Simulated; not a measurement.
**ZrCu: structure types compared**

Aim: relax 2 candidate structures of ZrCu by the same steps and rank them by energy.

Program: an electronic-structure code. Level of theory: DFT PBE, scalar-relativistic, plane waves, PAW. These are calculated values, not measurements.

1 further run of the same task is left out (it didn't finish).

## 1. The system as given

It takes space group Pm-3m (No. 221, cubic). Conventional cell: a = 3.253 Å, b = 3.253 Å, c = 3.253 Å, α = 90.00°, β = 90.00°, γ = 90.00°. Around Zr (site symmetry m-3m) lie 8 Cu at 2.82 Å. Around Cu (site symmetry m-3m) lie 8 Zr at 2.82 Å.

As a file:

```cif
data_structure
_symmetry_space_group_name_H-M 'P 1'
_symmetry_Int_Tables_number 1
_cell_length_a 3.2527
_cell_length_b 3.2527
_cell_length_c 3.2527
_cell_angle_alpha 90.000
_cell_angle_beta 90.000
_cell_angle_gamma 90.000
_cell_volume 34.41
loop_
_atom_site_label
_atom_site_type_symbol
_atom_site_fract_x
_atom_site_fract_y
_atom_site_fract_z
_atom_site_occupancy
Zr1 Zr 0.50000 0.50000 0.50000 1
Cu1 Cu 0.00000 0.00000 0.00000 1
```

This is candidate A: structure listed in a database for this formula (Pm-3m, No. 221).

## 2. Quick check of gap, pressure and forces (candidate A)

input.yaml

```yaml
crystal:
  lattice:
    - [3.25266425, 0.0, 0.0]
    - [0.0, 3.25266425, 0.0]
    - [0.0, 0.0, 3.25266425]
  atoms:
    - { symbol: Zr, position: [0.5, 0.5, 0.5] }
    - { symbol: Cu, position: [0.0, 0.0, 0.0] }
basis:
  ecutwfc: 420
kpoints:
  mp_grid: { grid: [6, 6, 6] }
hamiltonian:
  xc: pbe
scf:
  occupations: { method: gaussian, width: 0.1 }
  lower_state_search: "off"
output:
  forces: true
  stress: true
  eigenvalues: true
```

Command:

```console
$ dft run input.yaml --threads 1 --pin off --max-ram 2560MiB --backend cpu --events-out ev --progress --plain --runs-dir out
```

Output, cut to the lines that bear on the results:

```text
[...]
SCF converged after 6 iterations
Free energy (F): -10809.251145 eV
[...]
E sigma→0 (E₀):  -10809.242133 eV
Entropy (-TS):   -0.018023 eV (-9.012 meV/atom)
Fermi energy:    15.256944 eV
[...]
--- Forces (eV/Å), atoms counted from 1 ---
  atom   1  Zr     0.00000000     0.00000000    -0.00000000
  atom   2  Cu    -0.00000000     0.00000000    -0.00000000
[...]
--- Stress (GPa, compression-positive) ---
        2.133593      -0.000000       0.000000
        0.000000       2.133593      -0.000000
        0.000000      -0.000000       2.133593
  P = ⅓ Tr σ = 2.1336 GPa (21.336 kbar)
--- Band table (eV; the first three rows and the last of 20) ---
  k-point 0: bands = ["-97.6758", "-55.0305", "-55.0305", "-55.0305", "-33.5480", "-11.3666", "-11.3666", "-11.3666", "8.0625", "11.1550", "11.1550", "12.2630", "12.2630", "12.2630", "15.1904", "15.1904", "19.2589", "19.2589", "19.2589", "22.1891"]
[...]
```

Run time: 2.5 s. Hardware: 1 thread of an x86-64 CPU, shared host; peak memory 0.32 GiB.

From the probe: pressure 2.1 GPa, largest force 0.00 eV/Å, gap on this mesh none (metal). By this gap the next run takes a mesh of 18×18×18.

## 3. Full relaxation (candidate A)

Edit input.yaml of step 2 so:

```diff
@@ -11,3 +11,3 @@
 kpoints:
-  mp_grid: { grid: [6, 6, 6] }
+  mp_grid: { grid: [18, 18, 18] }
 hamiltonian:
@@ -16,3 +16,2 @@
   occupations: { method: gaussian, width: 0.1 }
-  lower_state_search: "off"
 output:
@@ -21 +20,6 @@
   eigenvalues: true
+relax:
+  adjacent_minimum: "off"
+  f_tol: 0.01
+  max_steps: 80
+  cell: { stress_tol: 0.05 }
```

Command:

```console
$ dft run input.yaml --threads 1 --pin off --max-ram 2560MiB --backend cpu --events-out ev --progress --plain --runs-dir out
```

Output:

```text
Warning: RAYON_NUM_THREADS=1 ignored (pool sized by the plan → 1); use --threads N
Engine: dft, x86_64-unknown-linux-gnu
Pseudopotentials: kind: paw
Pseudopotential: Zr, paw, valence charge 12, recommended cutoff 420 eV (normal), Zr.paw
Pseudopotential: Cu, paw, valence charge 19, recommended cutoff 420 eV (normal), Cu.paw
Functional definition: PBE
  parameter kappa = 0.804
  parameter beta = 0.06672455060314922
  exchange = pbe_x(kappa = kappa, mu = beta*pi^2/3)
  correlation = pbe_c(beta = beta)
Crystal: 2 atoms, lattice volume = 34.413 Å³
Basis set: ecut = 420 eV, 691 PW (Γ), exchange–correlation on 48×48×48 points (8 copies of the dense FFT grid, shifted against one another)
Bands: 20, of which v1, the nominal top of the filled ones, is band 16 counted from 1 (15 counted from 0)
Symmetry: 48 space group operations
Space group: Pm-3m (ITA 221), of the structure as read, at distance tolerance 3.3e-5 Å
k-points: 220 of 5832
Non-local potential: Zr, projectors of the file, l = 0: 3, l = 1: 2, l = 2: 2, l = 3: 2
Non-local potential: Cu, projectors of the file, l = 0: 3, l = 1: 2, l = 2: 3, l = 3: 1
PAW form: soft (Blöchl's): semilocal exchange-correlation on the pseudo side does not see the compensation charge
PAW one-centre angular grid: Zr, 590 points (default); XC on 64 Gauss nodes
PAW one-centre angular grid: Cu, 590 points (default); XC on 64 Gauss nodes
Initial density: superposition of atomic densities (neutral atoms: chi_scale 0, normalization atom), corrected by the library's trained network
Initial wavefunctions: pseudopotential atomic-orbital guess
Functional: x = pbe(κ = 0.804, μ = 0.2195149727645171), c = pbe(β = 0.06672455060314922)
SCF iter   1: F=—  HF=-10809.252676 eV  |F-HF|=—  |Δ(HF+E_count)|=         —  Δρ=3.34e-3  dr2=2.29e-3  ethr=1.77e-3  ⟨swp⟩=4.1  Hψ=16777  notcnv=0
preconditioner: auto → none  [metal: Δε(μ)=0.010 eV  Ē_g=12.696 eV  σ=0.100 eV  W_gap=0.06  n_scr=6 (ndim 8)  ℏωp=29.0 eV  f_vac=0.000  D(μ)=3.00/eV (n_scr^D=32)  sad-step TF]
SCF iter   2: F=—  HF=-10809.252663 eV  |F-HF|=—  |Δ(HF+E_count)|=   1.30e-5  Δρ=9.15e-4  dr2=3.16e-4  ethr=7.40e-6  ⟨swp⟩=2.1  Hψ=8419  notcnv=0
SCF iter   3: F=—  HF=-10809.252607 eV  |F-HF|=—  |Δ(HF+E_count)|=   5.59e-5  Δρ=3.13e-4  dr2=2.36e-5  ethr=1.02e-6  ⟨swp⟩=2.0  Hψ=6574  notcnv=0
SCF iter   4: F=—  HF=-10809.252624 eV  |F-HF|=—  |Δ(HF+E_count)|=   1.71e-5  Δρ=5.15e-5  dr2=4.85e-7  ethr=7.62e-8  ⟨swp⟩=2.1  Hψ=6030  notcnv=0
iter 5 did not close the SCF: its close was put off for the readings that it lacked (scf_convergence_deferred on its scf_iter line)
SCF iter   5: F=-10809.252625 eV  HF=-10809.252625 eV  |F-HF|=1.44e-8  |Δ(HF+E_count)|=   3.65e-7  Δρ=1.76e-5  dr2=5.07e-8  ethr=1.57e-9  ⟨swp⟩=2.0  Hψ=6291  notcnv=0
SCF iter   6: F=-10809.252625 eV  HF=-10809.252625 eV  |F-HF|=2.36e-10  |Δ(HF+E_count)|=   1.10e-8  Δρ=1.48e-6  dr2=2.76e-10  ethr=1.64e-10  ⟨swp⟩=2.5  Hψ=15073  notcnv=0
SCF 1 converged in 6 iterations: F = -10809.252625 eV  dr2 = 2.76e-10
relax step   1: F+E_penalty+E_count = -10809.25262457 eV  Δ(F+E_penalty+E_count) = +0.000e0 eV  max|allowed force component| = 9.598e-30 eV/Å  Δτ_max = 0.0000 Å  P = +2.022 GPa  Ω = 34.413 Å³  (6 SCF iters, dr2 threshold 1.00e-7 eV, accepted)
Crystal: 2 atoms, lattice volume = 35.666 Å³
Basis set: ecut = 420 eV, 739 PW (Γ), exchange–correlation on 48×48×48 points (8 copies of the dense FFT grid, shifted against one another)
Initial density: handed on by an earlier stage of this run
Initial wavefunctions: those handed on with the density
iter 1 solved again at ethr=3.45e-4 eV; its pass at ethr=3.10e-3 eV (dr2=1.07e-1 eV) is discarded
SCF iter   1: F=—  HF=-10809.266737 eV  |F-HF|=—  |Δ(HF+E_count)|=         —  Δρ=1.86e-2  dr2=1.07e-1  ethr=3.45e-4  ⟨swp⟩=1.0  Hψ=22119  notcnv=0
preconditioner: auto → none  [metal: Δε(μ)=0.003 eV  Ē_g=12.637 eV  σ=0.100 eV  W_gap=0.01  n_scr=6 (ndim 8)  ℏωp=28.5 eV  f_vac=0.000  D(μ)=3.09/eV (n_scr^D=32)]
SCF iter   2: F=—  HF=-10809.252307 eV  |F-HF|=—  |Δ(HF+E_count)|=   1.44e-2  Δρ=2.15e-3  dr2=1.41e-3  ethr=3.45e-4  ⟨swp⟩=2.0  Hψ=6492  notcnv=0
SCF iter   3: F=—  HF=-10809.251248 eV  |F-HF|=—  |Δ(HF+E_count)|=   1.06e-3  Δρ=1.48e-3  dr2=8.17e-4  ethr=4.54e-6  ⟨swp⟩=2.0  Hψ=9115  notcnv=0
SCF iter   4: F=—  HF=-10809.251146 eV  |F-HF|=—  |Δ(HF+E_count)|=   1.02e-4  Δρ=2.39e-4  dr2=5.91e-6  ethr=2.64e-6  ⟨swp⟩=2.1  Hψ=5369  notcnv=0
SCF iter   5: F=—  HF=-10809.251158 eV  |F-HF|=—  |Δ(HF+E_count)|=   1.22e-5  Δρ=6.80e-5  dr2=1.28e-6  ethr=1.91e-8  ⟨swp⟩=2.0  Hψ=6259  notcnv=0
SCF iter   6: F=-10809.251158 eV  HF=-10809.251158 eV  |F-HF|=2.07e-8  |Δ(HF+E_count)|=   1.56e-7  Δρ=7.90e-6  dr2=1.99e-8  ethr=6.45e-10  ⟨swp⟩=3.1  Hψ=16771  notcnv=0
SCF 2 converged in 6 iterations: F = -10809.251158 eV  dr2 = 1.99e-8
relax step   2: F+E_penalty+E_count = -10809.25115804 eV  Δ(F+E_penalty+E_count) = +1.467e-3 eV  max|allowed force component| = 6.903e-31 eV/Å  Δτ_max = 0.0000 Å  P = -2.186 GPa  Ω = 35.666 Å³  energy of the carried Pulay correction = -3.199e-4 eV  (6 SCF iters, dr2 threshold 2.00e-7 eV, rejected (line search))
Crystal: 2 atoms, lattice volume = 35.004 Å³
iter 1 solved again at ethr=1.02e-4 eV; its pass at ethr=3.10e-3 eV (dr2=3.17e-2 eV) is discarded
SCF iter   1: F=—  HF=-10809.260240 eV  |F-HF|=—  |Δ(HF+E_count)|=         —  Δρ=1.02e-2  dr2=3.12e-2  ethr=1.02e-4  ⟨swp⟩=1.0  Hψ=22029  notcnv=0
preconditioner: auto → none  [metal: Δε(μ)=0.016 eV  Ē_g=12.559 eV  σ=0.100 eV  W_gap=0.09  n_scr=6 (ndim 8)  ℏωp=28.8 eV  f_vac=0.000  D(μ)=3.15/eV (n_scr^D=32)]
SCF iter   2: F=—  HF=-10809.256365 eV  |F-HF|=—  |Δ(HF+E_count)|=   3.87e-3  Δρ=1.16e-3  dr2=9.49e-4  ethr=1.01e-4  ⟨swp⟩=1.9  Hψ=5129  notcnv=0
SCF iter   3: F=—  HF=-10809.256052 eV  |F-HF|=—  |Δ(HF+E_count)|=   3.13e-4  Δρ=8.23e-4  dr2=2.27e-4  ethr=3.06e-6  ⟨swp⟩=2.0  Hψ=6044  notcnv=0
SCF iter   4: F=—  HF=-10809.256025 eV  |F-HF|=—  |Δ(HF+E_count)|=   2.74e-5  Δρ=1.05e-4  dr2=1.30e-6  ethr=7.31e-7  ⟨swp⟩=1.7  Hψ=5076  notcnv=0
SCF iter   5: F=—  HF=-10809.256037 eV  |F-HF|=—  |Δ(HF+E_count)|=   1.22e-5  Δρ=2.12e-5  dr2=9.81e-8  ethr=4.19e-9  ⟨swp⟩=2.0  Hψ=6603  notcnv=0
SCF iter   6: F=—  HF=-10809.256037 eV  |F-HF|=—  |Δ(HF+E_count)|=   1.37e-9  Δρ=1.04e-6  dr2=1.14e-10  ethr=3.16e-10  ⟨swp⟩=2.1  Hψ=5680  notcnv=0
SCF iter   7: F=—  HF=-10809.256037 eV  |F-HF|=—  |Δ(HF+E_count)|=  1.82e-11  Δρ=3.24e-7  dr2=2.20e-11  ethr=1.00e-12  ⟨swp⟩=6.0  Hψ=19633  notcnv=0
SCF iter   8: F=-10809.256037 eV  HF=-10809.256037 eV  |F-HF|=0.00e0  |Δ(HF+E_count)|=  3.64e-12  Δρ=1.89e-8  dr2=6.09e-14  ethr=1.00e-12  ⟨swp⟩=5.0  Hψ=16026  notcnv=0
the search or the solves at the SCF's close seem to have found levels that the self-consistency loop had missed (the run counts 1). By its estimate they hold under 1e-12 electrons; where the run keeps them, the occupations were computed again with them
SCF 3 converged in 8 iterations: F = -10809.256037 eV  dr2 = 6.09e-14
relax step   3: F+E_penalty+E_count = -10809.25603678 eV  Δ(F+E_penalty+E_count) = -3.412e-3 eV  max|allowed force component| = 5.884e-30 eV/Å  Δτ_max = 0.0000 Å  P = -0.060 GPa  Ω = 35.004 Å³  energy of the carried Pulay correction = -1.523e-4 eV  (8 SCF iters, accepted)
Crystal: 2 atoms, lattice volume = 34.986 Å³
iter 1 solved again at ethr=6.70e-8 eV; its pass at ethr=3.10e-3 eV (dr2=2.08e-5 eV) is discarded
SCF iter   1: F=—  HF=-10809.256037 eV  |F-HF|=—  |Δ(HF+E_count)|=         —  Δρ=2.64e-4  dr2=2.11e-5  ethr=6.70e-8  ⟨swp⟩=1.0  Hψ=17686  notcnv=0
preconditioner: auto → none  [metal: Δε(μ)=0.003 eV  Ē_g=12.614 eV  σ=0.100 eV  W_gap=0.02  n_scr=6 (ndim 8)  ℏωp=28.8 eV  f_vac=0.000  D(μ)=3.10/eV (n_scr^D=32)]
SCF iter   2: F=—  HF=-10809.256047 eV  |F-HF|=—  |Δ(HF+E_count)|=   9.78e-6  Δρ=2.65e-5  dr2=4.76e-7  ethr=6.70e-8  ⟨swp⟩=2.1  Hψ=5316  notcnv=0
SCF iter   3: F=—  HF=-10809.256044 eV  |F-HF|=—  |Δ(HF+E_count)|=   2.46e-6  Δρ=2.10e-5  dr2=1.52e-7  ethr=1.54e-9  ⟨swp⟩=2.0  Hψ=6100  notcnv=0
iter 4 did not close the SCF: its close was put off for the readings that it lacked (scf_convergence_deferred on its scf_iter line)
SCF iter   4: F=-10809.256044 eV  HF=-10809.256044 eV  |F-HF|=1.24e-9  |Δ(HF+E_count)|=   1.83e-8  Δρ=2.87e-6  dr2=8.06e-10  ethr=4.89e-10  ⟨swp⟩=1.9  Hψ=5366  notcnv=0
iter 5 did not close the SCF: its close was put off for the readings that it lacked (scf_convergence_deferred on its scf_iter line)
SCF iter   5: F=-10809.256044 eV  HF=-10809.256044 eV  |F-HF|=3.64e-12  |Δ(HF+E_count)|=   1.42e-9  Δρ=2.14e-7  dr2=1.04e-11  ethr=2.60e-12  ⟨swp⟩=2.0  Hψ=7537  notcnv=0
SCF iter   6: F=-10809.256044 eV  HF=-10809.256044 eV  |F-HF|=1.82e-12  |Δ(HF+E_count)|=  1.82e-12  Δρ=3.01e-8  dr2=1.54e-13  ethr=1.00e-12  ⟨swp⟩=1.3  Hψ=9760  notcnv=0
SCF 4 converged in 6 iterations: F = -10809.256044 eV  dr2 = 1.54e-13
relax step   4: F+E_penalty+E_count = -10809.25604448 eV  Δ(F+E_penalty+E_count) = -7.702e-6 eV  max|allowed force component| = 9.006e-30 eV/Å  Δτ_max = 0.0000 Å  P = -0.002 GPa  Ω = 34.986 Å³  energy of the carried Pulay correction = -1.479e-4 eV  (6 SCF iters, dr2 threshold 8.91e-9 eV, accepted)
Initial wavefunctions: pseudopotential atomic-orbital guess (no wavefunctions were taken with the density)
iter 1 solved again at ethr=1.94e-9 eV; its pass at ethr=3.10e-3 eV (dr2=6.02e-7 eV) is discarded
SCF iter   1: F=—  HF=-10809.256178 eV  |F-HF|=—  |Δ(HF+E_count)|=         —  Δρ=2.64e-5  dr2=2.77e-8  ethr=1.94e-9  ⟨swp⟩=4.2  Hψ=32316  notcnv=0
preconditioner: auto → none  [metal: Δε(μ)=0.003 eV  Ē_g=12.615 eV  σ=0.100 eV  W_gap=0.02  n_scr=6 (ndim 8)  ℏωp=28.8 eV  f_vac=0.000  D(μ)=3.10/eV (n_scr^D=32)]
SCF iter   2: F=—  HF=-10809.256188 eV  |F-HF|=—  |Δ(HF+E_count)|=   1.04e-5  Δρ=1.29e-5  dr2=1.53e-8  ethr=8.94e-11  ⟨swp⟩=2.0  Hψ=7663  notcnv=0
SCF iter   3: F=—  HF=-10809.256188 eV  |F-HF|=—  |Δ(HF+E_count)|=   9.53e-9  Δρ=4.66e-6  dr2=9.12e-10  ethr=4.94e-11  ⟨swp⟩=2.5  Hψ=5876  notcnv=0
iter 4 did not close the SCF: its close was put off for the readings that it lacked (scf_convergence_deferred on its scf_iter line)
SCF iter   4: F=-10809.256188 eV  HF=-10809.256188 eV  |F-HF|=5.46e-12  |Δ(HF+E_count)|=   1.56e-9  Δρ=4.49e-7  dr2=1.89e-11  ethr=2.94e-12  ⟨swp⟩=3.0  Hψ=8083  notcnv=0
iter 5 did not close the SCF: its close was put off for the readings that it lacked (scf_convergence_deferred on its scf_iter line)
SCF iter   5: F=-10809.256188 eV  HF=-10809.256188 eV  |F-HF|=0.00e0  |Δ(HF+E_count)|=  1.46e-11  Δρ=3.40e-8  dr2=1.50e-13  ethr=1.00e-12  ⟨swp⟩=1.0  Hψ=4400  notcnv=0
iter 6 did not close the SCF: its close was put off for the readings that it lacked (scf_convergence_deferred on its scf_iter line)
SCF iter   6: F=-10809.256188 eV  HF=-10809.256188 eV  |F-HF|=0.00e0  |Δ(HF+E_count)|=    0.00e0  Δρ=5.70e-9  dr2=5.61e-15  ethr=1.00e-12  ⟨swp⟩=1.0  Hψ=4400  notcnv=0
iter 7 did not close the SCF: its close was put off for the readings that it lacked (scf_convergence_deferred on its scf_iter line)
SCF iter   7: F=-10809.256188 eV  HF=-10809.256188 eV  |F-HF|=3.64e-12  |Δ(HF+E_count)|=    0.00e0  Δρ=5.34e-10  dr2=2.89e-17  ethr=1.00e-12  ⟨swp⟩=1.0  Hψ=4400  notcnv=0
SCF iter   8: F=-10809.256188 eV  HF=-10809.256188 eV  |F-HF|=0.00e0  |Δ(HF+E_count)|=    0.00e0  Δρ=1.37e-10  dr2=3.46e-18  ethr=1.00e-12  ⟨swp⟩=2.0  Hψ=10875  notcnv=0
SCF 5 converged in 8 iterations: F = -10809.256188 eV  dr2 = 3.46e-18
relax step   5: F+E_penalty+E_count = -10809.25618801 eV  Δ(F+E_penalty+E_count) = -1.435e-4 eV  max|allowed force component| = 1.545e-30 eV/Å  Δτ_max = 0.0000 Å  P = -0.003 GPa  Ω = 34.986 Å³  stress off target by 3.42e-3 GPa  SCF on the basis re-selected at this cell (its energy is not comparable with the rows above)  (8 SCF iters)
basis re-selected at this cell: Δ(F+E_penalty+E_count) = -1.435e-4 eV, ΔP = -0.002 GPa vs the last step (what re-selecting the basis moved, of the pressure what is left beyond the Pulay correction that the steps carried, after the strain that the cell walked since its last selection, with what the two solves' SCF thresholds leave and, on support functions, any second-order correction that the steps lacked; it is no measure of the basis error at this ecutwfc). This SCF's stress stands 3.42e-3 GPa from its target on what of the cell is left free (relax.cell.stress_tol is 5.00e-2 GPa) and its largest allowed force component is 1.54e-30 eV/Å (relax.f_tol is 1.00e-2 eV/Å): within both
SCF converged after 8 iterations
Free energy (F): -10809.256188 eV
Harris-Foulkes:  -10809.256188 eV  (|F-HF|=0.00e0)
Internal energy: -10809.240712 eV  (E = F + TS)
E sigma→0 (E₀):  -10809.248450 eV
Entropy (-TS):   -0.015476 eV (-7.738 meV/atom)
Fermi energy:    15.000220 eV
--- Per-component energies (eV) ---
  E_band       = -484.190270
  E_kinetic    = 632.404178
  E_local      = -5416.418691  (includes V_loc(G=0)·N_el)
  E_nonlocal   = 465.008667
  E_hartree    = 2333.425894
  E_xc         = -251.511073
  E_vxc        = -306.864155  (∫ρ·V_xc dr)
  E_paw        = -4612.989413  (= ΣΔE_a)
  E_vpaw       = -525.172357  (= ΣTr[D̂ρ^β])
  E_aug_tail   = 0.000299  (compensation charges beyond the density's cutoff)
  E_ewald      = -3959.160574
  E_smearing   = -0.015476  (= −TS)
  E_closure    = 0.000000  (closes the sum)
  Σ components = -10809.256188   (vs F -10809.256188, Δ=0.00e0)
--- Forces (eV/Å), atoms counted from 1 ---
  atom   1  Zr    -0.00000000     0.00000000     0.00000000
  atom   2  Cu    -0.00000000     0.00000000     0.00000000
  max |Σ_I F_I| component: 4.27e-30 eV/Å
--- Stress (GPa, compression-positive) ---
       -0.003417       0.000000       0.000000
        0.000000      -0.003417       0.000000
        0.000000       0.000000      -0.003417
  P = ⅓ Tr σ = -0.0034 GPa (-0.034 kbar)
--- Band table (eV; the first three rows and the last of 220) ---
  k-point 0: bands = ["-97.8968", "-55.2540", "-55.2540", "-55.2540", "-33.8547", "-11.6803", "-11.6803", "-11.6803", "7.8289", "10.9521", "10.9521", "12.0327", "12.0327", "12.0327", "14.9149", "14.9149", "18.9060", "18.9060", "18.9060", "21.8079"]
  k-point 1: bands = ["-97.8968", "-55.2541", "-55.2540", "-55.2540", "-33.8535", "-11.6946", "-11.6791", "-11.6791", "7.8857", "10.9690", "10.9750", "12.0306", "12.0306", "12.0366", "14.9030", "14.9283", "18.7235", "18.7235", "18.9024", "21.5991"]
  k-point 2: bands = ["-97.8968", "-55.2542", "-55.2540", "-55.2540", "-33.8502", "-11.7356", "-11.6758", "-11.6758", "8.0537", "11.0183", "11.0400", "12.0250", "12.0250", "12.0478", "14.8676", "14.9573", "18.2982", "18.2982", "18.8919", "21.0877"]
  k-point 219: bands = ["-97.8966", "-55.2559", "-55.2559", "-55.2559", "-33.7438", "-12.0135", "-12.0135", "-12.0135", "11.7175", "11.7175", "11.7175", "12.4603", "12.4603", "12.6407", "12.6407", "12.6407", "17.5480", "20.2406", "20.2406", "21.9914"]
--- Relaxed structure (4 steps of the walk, 3 accepted, 1 SCFs on fresh bases) ---
  F+E_penalty+E_count = -10809.25618801 eV   max|allowed force component| = 1.545e-30 eV/Å   (the final SCF, on the basis selected at the relaxed cell)
  cell:  # Å, volume = 34.9865 Å³
    - [3.2706455735194977, -6.419766481290785e-35, 3.209883240645393e-35]
    - [-6.419766481290785e-35, 3.2706455735194977, 3.209883240645393e-35]
    - [3.209883240645393e-35, 3.209883240645393e-35, 3.2706455735194977]
  atoms:
    - { symbol: Zr, position: [0.5, 0.5, 0.5] }
    - { symbol: Cu, position: [-2.748693210365134e-47, 5.609577980337008e-49, -1.121915596067402e-48] }
```

Run time: 94 s. Hardware: 1 thread of an x86-64 CPU, shared host; peak memory 0.47 GiB.

Relaxation path:

```
step  energy from step 1 (eV/cell)  largest force component (eV/Å)  pressure (GPa)  volume (Å³)
   1                        0.0000                          0.0000            2.02        34.41
   2                        0.0015                          0.0000           -2.19        35.67
   3                       -0.0034                          0.0000           -0.06        35.00
   4                       -0.0034                          0.0000            0.00        34.99
   5                       -0.0036                          0.0000            0.00        34.99
```

Step 1 is the start. Step 5 repeats the geometry before it on a plane-wave basis chosen anew for that cell, so its energy need not be comparable with the rows above. Step 2 was tried and not accepted.

|  | before | after | change |
| --- | --- | --- | --- |
| a (Å) | 3.253 | 3.271 | +0.6 % |
| b (Å) | 3.253 | 3.271 | +0.6 % |
| c (Å) | 3.253 | 3.271 | +0.6 % |
| volume (Å³/atom) | 17.21 | 17.49 | +1.7 % |
| shortest distance (Å) | 2.817 | 2.832 | +0.6 % |
| space group (0.01 Å) | Pm-3m | Pm-3m | same |

The run keeps the 48 symmetry operations of the start, so it could not have lowered the symmetry.

## 4. Candidate B: AuCd (B19) type (Pmma, No. 51)

Symmetry: Pmma, No. 51, orthorhombic system. The conventional cell has a = 4.687 Å, b = 3.102 Å, c = 4.786 Å, α = 90.00°, β = 90.00°, γ = 90.00°. Zr (site symmetry mm2) is surrounded by 8 Cu at 2.85 to 2.87 Å and 4 Zr at 2.95 to 3.10 Å. Cu (site symmetry mm2) is surrounded by 8 Zr at 2.85 to 2.87 Å and 4 Cu at 2.95 to 3.10 Å.

```
Zr Cu
1.0
     4.68727    0.00000    0.00000
     0.00000    3.10187    0.00000
     0.00000    0.00000    4.78575
Zr Cu
2 2
Direct
  0.75000 0.00000 0.68700
  0.25000 0.00000 0.31300
  0.75000 0.50000 0.18800
  0.25000 0.50000 0.81200
```

## 5. Probe: one point at the start (candidate B)

input.yaml

```yaml
crystal:
  lattice:
    - [4.6872728946, 0.0, 0.0]
    - [0.0, 3.1018717685, 0.0]
    - [0.0, 0.0, 4.7857450142]
  atoms:
    - { symbol: Zr, position: [0.75, 0.0, 0.687] }
    - { symbol: Zr, position: [0.25, 0.0, 0.313] }
    - { symbol: Cu, position: [0.75, 0.5, 0.188] }
    - { symbol: Cu, position: [0.25, 0.5, 0.812] }
basis:
  ecutwfc: 420
kpoints:
  mp_grid: { grid: [4, 6, 4] }
hamiltonian:
  xc: pbe
scf:
  occupations: { method: gaussian, width: 0.1 }
  lower_state_search: "off"
output:
  forces: true
  stress: true
  eigenvalues: true
```

Command:

```console
$ dft run input.yaml --threads 1 --pin off --max-ram 2560MiB --backend cpu --events-out ev --progress --plain --runs-dir out
```

Output, cut to the lines that bear on the results:

```text
Warning: RAYON_NUM_THREADS=1 ignored (pool sized by the plan → 1); use --threads N
[...]
[... 4 set-up lines as earlier in the session ...]
[...]
Crystal: 4 atoms, lattice volume = 69.581 Å³
[...]
--- Forces (eV/Å), atoms counted from 1 ---
  atom   1  Zr     0.00000000     0.00000000     1.44330976
  atom   2  Zr     0.00000000     0.00000000    -1.44330976
  atom   3  Cu     0.00000000     0.00000000    -0.38719085
  atom   4  Cu     0.00000000     0.00000000     0.38719085
[...]
--- Stress (GPa, compression-positive) ---
        0.904565       0.000000       0.000000
        0.000000      -1.946902       0.000000
        0.000000       0.000000       1.214452
  P = ⅓ Tr σ = 0.0574 GPa (0.574 kbar)
--- Band table (eV; the first three rows and the last of 36) ---
[...]
```

It took 8.8 s on 1 thread of an x86-64 CPU, shared host; peak memory 0.41 GiB.

From the probe: pressure 0.1 GPa, largest force 1.44 eV/Å, gap on this mesh none (metal). Stress or forces are large, so a loose relaxation on a coarse mesh comes first.

(Continued in part 2 of 3.)
